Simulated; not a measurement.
# Molecular dynamics of Sr$_{2}$CuI$_{2}$O$_{2}$

The input (input.yaml):

```yaml
accuracy: low
crystal:
  lattice:
    - [0.0, 0.0, -20.684234]
    - [-4.059242, 4.059242, 0.0]
    - [4.059242, 4.059242, -20.684234]
  atoms:
    - { symbol: Sr, position: [0.081268, 0.5, 0.0] }
    - { symbol: Sr, position: [0.918732, 0.5, 0.0] }
    - { symbol: Cu, position: [0.5, 0.5, 0.0] }
    - { symbol: I, position: [0.333458, 0.5, 0.0] }
    - { symbol: I, position: [0.666542, 0.5, 0.0] }
    - { symbol: O, position: [0.25, 0.25, 0.25] }
    - { symbol: O, position: [0.25, 0.75, 0.25] }
    - { symbol: Sr, position: [0.081268, 0.5, 0.5] }
    - { symbol: Sr, position: [0.918732, 0.5, 0.5] }
    - { symbol: Cu, position: [0.5, 0.5, 0.5] }
    - { symbol: I, position: [0.333458, 0.5, 0.5] }
    - { symbol: I, position: [0.666542, 0.5, 0.5] }
    - { symbol: O, position: [0.25, 0.25, 0.75] }
    - { symbol: O, position: [0.25, 0.75, 0.75] }
    - { symbol: Sr, position: [0.581268, 0.0, 0.0] }
    - { symbol: Sr, position: [0.418732, 0.0, 0.0] }
    - { symbol: Cu, position: [0.0, 0.0, 0.0] }
    - { symbol: I, position: [0.833458, 0.0, 0.0] }
    - { symbol: I, position: [0.166542, 0.0, 0.0] }
    - { symbol: O, position: [0.75, 0.75, 0.25] }
    - { symbol: O, position: [0.75, 0.25, 0.25] }
    - { symbol: Sr, position: [0.581268, 0.0, 0.5] }
    - { symbol: Sr, position: [0.418732, 0.0, 0.5] }
    - { symbol: Cu, position: [0.0, 0.0, 0.5] }
    - { symbol: I, position: [0.833458, 0.0, 0.5] }
    - { symbol: I, position: [0.166542, 0.0, 0.5] }
    - { symbol: O, position: [0.75, 0.75, 0.75] }
    - { symbol: O, position: [0.75, 0.25, 0.75] }
basis:
  ecutwfc: 420.0
kpoints:
  mp_grid: { grid: [2, 2, 2] }
hamiltonian:
  xc: pbesol
scf:
  occupations: { method: fermi_dirac, width: 0.05 }
  lower_state_search: "off"
md:
  timestep: 1
  n_steps: 60
  ensemble: nvt_nose_hoover
  temperature: 700.0
  initial_velocities: maxwell_boltzmann
  seed: 567950
  nose_hoover: { tau: 100.0, chain_length: 3 }
```

Run as:

```bash
$ dft run input.yaml --threads 4 --pin off --max-ram 10240MiB --backend cpu --events-out ev --progress --plain --runs-dir out
```

It starts from an unrelaxed structure (largest force component 0.20 eV/Å).

Output, in part (one step line in 2):

```
md step     0: t =     0.00 fs  T =   700.0 K  F+E_penalty+E_count = -118266.74665048 eV  E_kin = 2.443014 eV  conserved = -118264.30363650 eV  (12 SCF iters)
md step     2: t =     2.00 fs  T =   697.1 K  F+E_penalty+E_count = -118266.73654158 eV  E_kin = 2.432906 eV  conserved = -118264.30363620 eV  (14 SCF iters)
md step     4: t =     4.00 fs  T =   689.3 K  F+E_penalty+E_count = -118266.70921383 eV  E_kin = 2.405590 eV  conserved = -118264.30363486 eV  (14 SCF iters)
md step     6: t =     6.00 fs  T =   676.7 K  F+E_penalty+E_count = -118266.66514139 eV  E_kin = 2.361569 eV  conserved = -118264.30362364 eV  (4 SCF iters)
md step     8: t =     8.00 fs  T =   659.6 K  F+E_penalty+E_count = -118266.60534092 eV  E_kin = 2.301896 eV  conserved = -118264.30359929 eV  (4 SCF iters)
md step    10: t =    10.00 fs  T =   638.5 K  F+E_penalty+E_count = -118266.53159441 eV  E_kin = 2.228393 eV  conserved = -118264.30356070 eV  (16 SCF iters)
md step    12: t =    12.00 fs  T =   614.2 K  F+E_penalty+E_count = -118266.44649675 eV  E_kin = 2.143698 eV  conserved = -118264.30351115 eV  (4 SCF iters)
md step    14: t =    14.00 fs  T =   587.7 K  F+E_penalty+E_count = -118266.35334777 eV  E_kin = 2.051153 eV  conserved = -118264.30345327 eV  (4 SCF iters)
md step    16: t =    16.00 fs  T =   560.1 K  F+E_penalty+E_count = -118266.25594022 eV  E_kin = 1.954587 eV  conserved = -118264.30339116 eV  (4 SCF iters)
md step    18: t =    18.00 fs  T =   532.4 K  F+E_penalty+E_count = -118266.15827075 eV  E_kin = 1.858027 eV  conserved = -118264.30333151 eV  (3 SCF iters)
md step    20: t =    20.00 fs  T =   505.8 K  F+E_penalty+E_count = -118266.06419652 eV  E_kin = 1.765353 eV  conserved = -118264.30327848 eV  (13 SCF iters)
md step    22: t =    22.00 fs  T =   481.4 K  F+E_penalty+E_count = -118265.97707565 eV  E_kin = 1.679941 eV  conserved = -118264.30323859 eV  (5 SCF iters)
md step    24: t =    24.00 fs  T =   459.7 K  F+E_penalty+E_count = -118265.89943883 eV  E_kin = 1.604336 eV  conserved = -118264.30321600 eV  (3 SCF iters)
md step    26: t =    26.00 fs  T =   441.3 K  F+E_penalty+E_count = -118265.83274780 eV  E_kin = 1.540013 eV  conserved = -118264.30321204 eV  (3 SCF iters)
md step    28: t =    28.00 fs  T =   426.1 K  F+E_penalty+E_count = -118265.77728451 eV  E_kin = 1.487272 eV  conserved = -118264.30322570 eV  (3 SCF iters)
md step    30: t =    30.00 fs  T =   414.1 K  F+E_penalty+E_count = -118265.73219613 eV  E_kin = 1.445280 eV  conserved = -118264.30325485 eV  (12 SCF iters)
md step    32: t =    32.00 fs  T =   404.7 K  F+E_penalty+E_count = -118265.69569085 eV  E_kin = 1.412267 eV  conserved = -118264.30329336 eV  (4 SCF iters)
md step    34: t =    34.00 fs  T =   397.1 K  F+E_penalty+E_count = -118265.66535091 eV  E_kin = 1.385839 eV  conserved = -118264.30333534 eV  (5 SCF iters)
md step    36: t =    36.00 fs  T =   390.6 K  F+E_penalty+E_count = -118265.63850714 eV  E_kin = 1.363343 eV  conserved = -118264.30337453 eV  (3 SCF iters)
md step    38: t =    38.00 fs  T =   384.6 K  F+E_penalty+E_count = -118265.61261158 eV  E_kin = 1.342243 eV  conserved = -118264.30340574 eV  (2 SCF iters)
md step    40: t =    40.00 fs  T =   378.3 K  F+E_penalty+E_count = -118265.58554891 eV  E_kin = 1.320426 eV  conserved = -118264.30342615 eV  (14 SCF iters)
md step    42: t =    42.00 fs  T =   371.5 K  F+E_penalty+E_count = -118265.55584523 eV  E_kin = 1.296409 eV  conserved = -118264.30343343 eV  (4 SCF iters)
md step    44: t =    44.00 fs  T =   363.7 K  F+E_penalty+E_count = -118265.52275689 eV  E_kin = 1.269432 eV  conserved = -118264.30342957 eV  (4 SCF iters)
md step    46: t =    46.00 fs  T =   355.1 K  F+E_penalty+E_count = -118265.48624417 eV  E_kin = 1.239429 eV  conserved = -118264.30341723 eV  (4 SCF iters)
md step    48: t =    48.00 fs  T =   345.8 K  F+E_penalty+E_count = -118265.44685171 eV  E_kin = 1.206919 eV  conserved = -118264.30339855 eV  (4 SCF iters)
md step    50: t =    50.00 fs  T =   336.1 K  F+E_penalty+E_count = -118265.40553039 eV  E_kin = 1.172823 eV  conserved = -118264.30337907 eV  (14 SCF iters)
md step    52: t =    52.00 fs  T =   326.2 K  F+E_penalty+E_count = -118265.36344699 eV  E_kin = 1.138287 eV  conserved = -118264.30335854 eV  (4 SCF iters)
md step    54: t =    54.00 fs  T =   316.5 K  F+E_penalty+E_count = -118265.32182216 eV  E_kin = 1.104509 eV  conserved = -118264.30334001 eV  (4 SCF iters)
md step    56: t =    56.00 fs  T =   307.3 K  F+E_penalty+E_count = -118265.28182003 eV  E_kin = 1.072643 eV  conserved = -118264.30332446 eV  (4 SCF iters)
md step    58: t =    58.00 fs  T =   299.1 K  F+E_penalty+E_count = -118265.24449104 eV  E_kin = 1.043735 eV  conserved = -118264.30331102 eV  (4 SCF iters)
md step    60: t =    60.00 fs  T =   291.9 K  F+E_penalty+E_count = -118265.21074987 eV  E_kin = 1.018706 eV  conserved = -118264.30330033 eV  (15 SCF iters)
```

All steps were run. The conserved energy stayed within 0.016 meV per atom of its start (net change 0.012 meV per atom), so the integration is sound. The mean temperature of the second half is 49 % below the set value. A run of 0.06 ps of so small a system gives no equilibrium averages. Limits of this set-up: coarse k mesh, low accuracy level.

Mean squared displacements from the first frame to the last, about the centre of mass: Sr 0.03 Å², Cu 0.02 Å², I 0.06 Å², O 0.03 Å².

Last frame:

```xyz
28
Lattice="0.0000 0.0000 -20.6842 -4.0592 4.0592 0.0000 4.0592 4.0592 -20.6842" Properties=species:S:1:pos:R:3
Sr -2.011 2.020 -1.913
Sr -1.929 2.167 -19.041
Cu -1.987 1.961 -10.373
I -2.252 1.948 -7.030
I -2.030 2.178 -13.712
O 0.084 2.143 -10.446
O -2.121 4.024 -10.209
Sr 0.241 4.053 -12.027
Sr -0.162 4.075 -29.338
Cu 0.046 4.152 -20.645
I -0.078 3.934 -17.482
I -0.111 4.001 -24.117
O 2.111 4.170 -20.694
O -0.042 6.186 -20.637
Sr 0.023 -0.129 -12.051
Sr -0.010 0.043 -8.584
Cu -0.007 0.043 -0.010
I 0.022 -0.145 -17.221
I -0.185 0.086 -3.403
O -1.954 4.047 -20.733
O 0.104 2.011 -20.668
Sr 2.085 2.144 -22.165
Sr 2.142 1.917 -18.973
Cu 2.031 1.963 -10.556
I 2.344 2.142 -27.362
I 1.947 2.069 -13.691
O 0.032 5.811 -30.986
O 2.108 3.978 -31.010
```

Run time: 12 min on 4 threads of Intel(R) Xeon(R) Platinum 8488C (Sapphire Rapids), with other jobs on the host, peak memory 3.5 GiB.
